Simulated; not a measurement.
# Hf2Si: symmetry broken, then relaxed, part 4 of 4

The task, for Hf2Si: relax the cell, break the symmetry and see whether a relaxation comes back and disturb the structure and relax it again.

DFT LDA, scalar-relativistic, plane waves, PAW. The steps go on from the part before.

### 12 Single point of the disturbed structure

input.yaml

```yaml
crystal:
  lattice:
    - [-3.2241849977, 3.2241849977, 2.5523722769]
    - [3.2241849977, -3.2241849977, 2.5523722769]
    - [3.2241849977, 3.2241849977, -2.5523722769]
  atoms:
    - { symbol: Hf, position: [0.7591878698, 0.6415101925, 0.610695358] }
    - { symbol: Hf, position: [0.3645740802, 0.8759506955, 0.1754625388] }
    - { symbol: Hf, position: [0.2100881451, 0.3542445765, 0.485413994] }
    - { symbol: Hf, position: [0.6484945448, 0.1721976064, 0.8312891645] }
    - { symbol: Si, position: [0.7219212639, 0.6521213008, -0.0551740249] }
    - { symbol: Si, position: [0.2957340963, 0.3039756282, -0.0476870304] }
basis:
  ecutwfc: 420
kpoints:
  mp_grid: { grid: [8, 8, 8] }
hamiltonian:
  xc: lda
scf:
  occupations: { method: gaussian, width: 0.15 }
output:
  forces: true
  stress: true
  eigenvalues: true
```

Started as:

```
$ dft run input.yaml --threads 2 --pin off --max-ram 5120MiB --backend cpu --events-out ev --progress --plain --runs-dir out
```

Output:

```text
Warning: RAYON_NUM_THREADS=2 ignored (pool sized by the plan → 2); use --threads N
Engine: dft, aarch64-unknown-linux-gnu
Pseudopotentials: kind: paw
Pseudopotential: Hf, paw, valence charge 26, recommended cutoff 420 eV (normal), Hf.paw
Pseudopotential: Si, paw, valence charge 4, recommended cutoff 420 eV (normal), Si.paw
Functional definition: SPW92
  exchange = slater_x
  correlation = pw_c
Crystal: 6 atoms, lattice volume = 106.131 Å³
Basis set: ecut = 420 eV, 2113 PW (Γ)
Bands: 68, of which v1, the nominal top of the filled ones, is band 56 counted from 1 (55 counted from 0)
Symmetry: 1 space group operations
Space group: P1 (ITA 1), of the structure as read, at distance tolerance 4.7e-5 Å
k-points: 260 of 512 (time reversal used)
Non-local potential: Hf, projectors of the file, l = 0: 3, l = 1: 2, l = 2: 2, l = 3: 3
Non-local potential: Si, projectors of the file, l = 0: 2, l = 1: 2, l = 2: 2
PAW form: soft (Blöchl's): semilocal exchange-correlation on the pseudo side does not see the compensation charge
PAW frozen core: Hf, regenerated for the run's functional, and the local potential with it (the file was generated under x = pbe(κ = 0.804, μ = 0.2195149727645171), c = pbe(β = 0.06672455060314922))
PAW frozen core: Si, regenerated for the run's functional, and the local potential with it (the file was generated under x = pbe(κ = 0.804, μ = 0.2195149727645171), c = pbe(β = 0.06672455060314922))
PAW one-centre angular grid: Hf, 590 points (default); XC on 64 Gauss nodes
PAW one-centre angular grid: Si, 110 points (default); XC on 64 Gauss nodes
Initial density: superposition of atomic densities (neutral atoms: chi_scale 0, normalization atom), corrected by the library's trained network
Initial wavefunctions: pseudopotential atomic-orbital guess
Functional: x = slater, c = lda
SCF iter   1: F=—  HF=-63116.260048 eV  |F-HF|=—  |Δ(HF+E_count)|=         —  Δρ=1.13e-2  dr2=2.62e-1  ethr=1.77e-3  ⟨swp⟩=5.1  Hψ=60919  notcnv=0
preconditioner: auto → Kerker (q_TF=auto, 2.753 Å⁻¹)  [metal: Δε(μ)=0.004 eV  Ē_g=16.893 eV  σ=0.150 eV  W_gap=0.01  n_scr=34 (ndim 8)  ℏωp=36.8 eV  f_vac=0.000  D(μ)=4.62/eV (n_scr^D=38)]
SCF iter   2: F=—  HF=-63116.216596 eV  |F-HF|=—  |Δ(HF+E_count)|=   4.35e-2  Δρ=5.96e-3  dr2=4.64e-2  ethr=2.34e-4  ⟨swp⟩=1.0  Hψ=20540  notcnv=0
SCF iter   3: F=—  HF=-63116.209730 eV  |F-HF|=—  |Δ(HF+E_count)|=   6.87e-3  Δρ=2.58e-3  dr2=1.13e-2  ethr=4.14e-5  ⟨swp⟩=2.0  Hψ=26733  notcnv=0
SCF iter   4: F=—  HF=-63116.205338 eV  |F-HF|=—  |Δ(HF+E_count)|=   4.39e-3  Δρ=1.27e-3  dr2=2.54e-3  ethr=1.01e-5  ⟨swp⟩=2.0  Hψ=30535  notcnv=0
SCF iter   5: F=—  HF=-63116.204791 eV  |F-HF|=—  |Δ(HF+E_count)|=   5.47e-4  Δρ=3.19e-4  dr2=1.65e-4  ethr=2.27e-6  ⟨swp⟩=2.0  Hψ=19444  notcnv=0
SCF iter   6: F=—  HF=-63116.204754 eV  |F-HF|=—  |Δ(HF+E_count)|=   3.68e-5  Δρ=1.55e-4  dr2=3.11e-5  ethr=1.48e-7  ⟨swp⟩=2.0  Hψ=29945  notcnv=0
SCF iter   7: F=—  HF=-63116.204734 eV  |F-HF|=—  |Δ(HF+E_count)|=   1.94e-5  Δρ=8.39e-5  dr2=7.93e-6  ethr=2.77e-8  ⟨swp⟩=2.0  Hψ=31033  notcnv=0
SCF iter   8: F=—  HF=-63116.204733 eV  |F-HF|=—  |Δ(HF+E_count)|=   1.33e-6  Δρ=2.02e-5  dr2=6.89e-7  ethr=7.08e-9  ⟨swp⟩=2.0  Hψ=24939  notcnv=0
SCF iter   9: F=—  HF=-63116.204733 eV  |F-HF|=—  |Δ(HF+E_count)|=   6.15e-8  Δρ=1.12e-5  dr2=2.03e-7  ethr=6.16e-10  ⟨swp⟩=2.1  Hψ=30917  notcnv=0
SCF iter  10: F=-63116.204733 eV  HF=-63116.204733 eV  |F-HF|=7.53e-8  |Δ(HF+E_count)|=   9.58e-8  Δρ=5.12e-6  dr2=4.33e-8  ethr=8.93e-11  ⟨swp⟩=11.0  Hψ=92858  notcnv=0
SCF 1 converged in 10 iterations: F = -63116.204733 eV  dr2 = 4.33e-8
SCF converged after 10 iterations
Free energy (F): -63116.204733 eV
Harris-Foulkes:  -63116.204733 eV  (|F-HF|=7.53e-8)
Internal energy: -63116.153591 eV  (E = F + TS)
E sigma→0 (E₀):  -63116.179162 eV
Entropy (-TS):   -0.051142 eV (-8.524 meV/atom)
Fermi energy:    18.954549 eV
--- Per-component energies (eV) ---
  E_band       = 181.895837
  E_kinetic    = 1835.331597
  E_local      = -22758.752619  (includes V_loc(G=0)·N_el)
  E_nonlocal   = -4864.542192
  E_hartree    = 10762.670907
  E_xc         = -1318.740083
  E_vxc        = -1184.649211  (∫ρ·V_xc dr)
  E_paw        = -27726.905172  (= ΣΔE_a)
  E_vpaw       = 5629.158513  (= ΣTr[D̂ρ^β])
  E_aug_tail   = 0.000006  (compensation charges beyond the density's cutoff)
  E_ewald      = -19055.213667
  E_core_change = 9.997632  (= ΣΔE_core)
  E_smearing   = -0.051142  (= −TS)
  E_closure    = -0.000000  (closes the sum)
  Σ components = -63116.204733   (vs F -63116.204733, Δ=0.00e0)
--- Forces (eV/Å), atoms counted from 1 ---
  atom   1  Hf   -19.69147681   -10.47009143    19.31185916
  atom   2  Hf     0.12833214     0.54582747    -0.72831729
  atom   3  Hf     0.69853348    -5.67972165    -4.24268777
  atom   4  Hf    -5.83122032     3.71369462    -2.15111099
  atom   5  Si    21.15617968    11.10998644    -5.13844991
  atom   6  Si     3.53969624     0.78028268    -7.05136475
  max |Σ_I F_I| component: 7.16e-5 eV/Å
--- Stress (GPa, compression-positive) ---
       39.388584      16.832090     -26.130960
       16.832090      22.984152     -15.940853
      -26.130961     -15.940853      49.866811
  P = ⅓ Tr σ = 37.4132 GPa (374.132 kbar)
--- Band table (eV; the first three rows and the last of 260) ---
  k-point 0: bands = ["-42.8050", "-42.6071", "-42.2890", "-42.2297", "-13.2059", "-12.3246", "-11.6691", "-11.5063", "-11.3889", "-11.3375", "-11.2914", "-11.1048", "-10.9280", "-10.8390", "-10.5712", "-9.8302", "7.1479", "7.2495", "7.3219", "7.3356", "7.3444", "7.3470", "7.3561", "7.3639", "7.3704", "7.3799", "7.3898", "7.4042", "7.4454", "7.4549", "7.4702", "7.5106", "7.5198", "7.6285", "7.6553", "7.6608", "7.7121", "7.7262", "7.7442", "7.7470", "7.7575", "7.7622", "7.7790", "7.7809", "7.9233", "12.7443", "13.6281", "14.9311", "15.3580", "16.1765", "16.8050", "17.3128", "17.9293", "18.0376", "18.2717", "18.8712", "18.9527", "19.6295", "20.2254", "20.6635", "21.3124", "21.7014", "22.0609", "22.4182", "22.9404", "23.6208", "24.0886", "24.2128"]
  k-point 1: bands = ["-42.8047", "-42.6069", "-42.2892", "-42.2299", "-13.2058", "-12.3254", "-11.6712", "-11.4978", "-11.3848", "-11.3319", "-11.2974", "-11.1036", "-10.9249", "-10.8487", "-10.5765", "-9.8315", "7.1652", "7.2494", "7.3253", "7.3368", "7.3445", "7.3472", "7.3563", "7.3645", "7.3707", "7.3798", "7.3897", "7.4039", "7.4463", "7.4550", "7.4700", "7.5117", "7.5200", "7.6347", "7.6555", "7.6660", "7.7125", "7.7270", "7.7439", "7.7471", "7.7575", "7.7620", "7.7790", "7.7807", "7.9812", "12.7907", "13.4748", "14.9981", "15.3924", "16.1407", "16.6240", "17.2351", "17.7933", "18.0827", "18.2471", "18.6614", "19.0236", "19.6274", "20.1723", "20.7616", "21.3413", "21.9262", "22.2826", "22.4882", "23.0007", "23.5915", "23.9122", "24.3527"]
  k-point 2: bands = ["-42.8041", "-42.6065", "-42.2898", "-42.2304", "-13.2057", "-12.3271", "-11.6754", "-11.4766", "-11.3702", "-11.3218", "-11.3141", "-11.1010", "-10.9222", "-10.8685", "-10.5899", "-9.8343", "7.1929", "7.2492", "7.3293", "7.3410", "7.3451", "7.3485", "7.3568", "7.3658", "7.3717", "7.3797", "7.3895", "7.4031", "7.4478", "7.4551", "7.4697", "7.5138", "7.5206", "7.6402", "7.6556", "7.6784", "7.7134", "7.7288", "7.7433", "7.7472", "7.7576", "7.7616", "7.7791", "7.7804", "8.1653", "12.9000", "13.2288", "14.7299", "15.4937", "16.0821", "16.4731", "17.1836", "17.5229", "17.9126", "18.2167", "18.6378", "19.0506", "19.5222", "20.1537", "20.8322", "21.5786", "22.0971", "22.2971", "22.9908", "23.1576", "23.5298", "23.7660", "24.3634"]
  k-point 259: bands = ["-42.8000", "-42.6058", "-42.2886", "-42.2367", "-13.1966", "-12.3589", "-11.5731", "-11.5021", "-11.3914", "-11.3230", "-11.2455", "-11.1587", "-10.9074", "-10.8995", "-10.6073", "-9.8632", "7.2184", "7.2498", "7.3340", "7.3425", "7.3449", "7.3545", "7.3587", "7.3661", "7.3762", "7.3792", "7.3966", "7.4028", "7.4473", "7.4554", "7.4674", "7.5174", "7.5250", "7.6513", "7.6539", "7.6879", "7.7171", "7.7304", "7.7387", "7.7447", "7.7570", "7.7630", "7.7772", "7.7825", "9.0300", "13.1057", "13.3556", "13.8882", "14.0115", "15.8873", "16.5442", "17.1040", "17.5075", "17.8907", "18.2836", "18.9293", "19.1896", "19.2566", "19.8376", "20.5313", "20.7673", "21.8227", "22.5130", "22.6657", "22.8244", "23.5078", "24.1122", "24.4417"]
```

Run time: 1.8 min. Hardware: 2 threads of Arm Neoverse V2, shared host.

The SCF converged, but the job hit its time limit in the analysis after it, so its record is incomplete and it isn't used below.

### 13 What came out

What follows sums up all 4 parts. Changes of volume or cell count from the first structure of part 1.

```
                                                                         quantity                                                                      value
                                                      relaxed cell (conventional)  a = 6.448 Å, b = 6.448 Å, c = 5.105 Å, α = 90.00°, β = 90.00°, γ = 90.00°
                                                             space group (0.01 Å)                                                           I4/mcm (No. 140)
                                                                           volume                                                              17.69 Å³/atom
          formation energy (elements from runs with the same settings, not shown)                                                              -0.79 eV/atom
                  cost of the disturbance (symmetry broken, then relaxed, step 7)                                                              37.3 meV/atom
end of the relaxation, from the reference (symmetry broken, then relaxed, step 7)                                                              -0.0 meV/atom
                        final space group (symmetry broken, then relaxed, step 7)                                I4/mcm (tolerance 0.05 Å; reference I4/mcm)
                               step 5, run with total_charge 0.5 (against step 4)                                converged, 8 SCF cycles; not a sound result
    step 9, run with ecutrho_ratio 12, mp_grid.grid [10, 10, 10] (against step 8)                                                              +0.2 meV/atom
```

Relaxation lowered the volume by 4.2 %. Symmetry broken, then relaxed, step 7: the relaxation returns to the undisturbed structure, within 1.5 meV/atom: a sign of a true local minimum against this disturbance. Symmetry broken, then relaxed, step 11: this part did not finish, so it gives no result. The runs treat Hf without spin-orbit coupling.
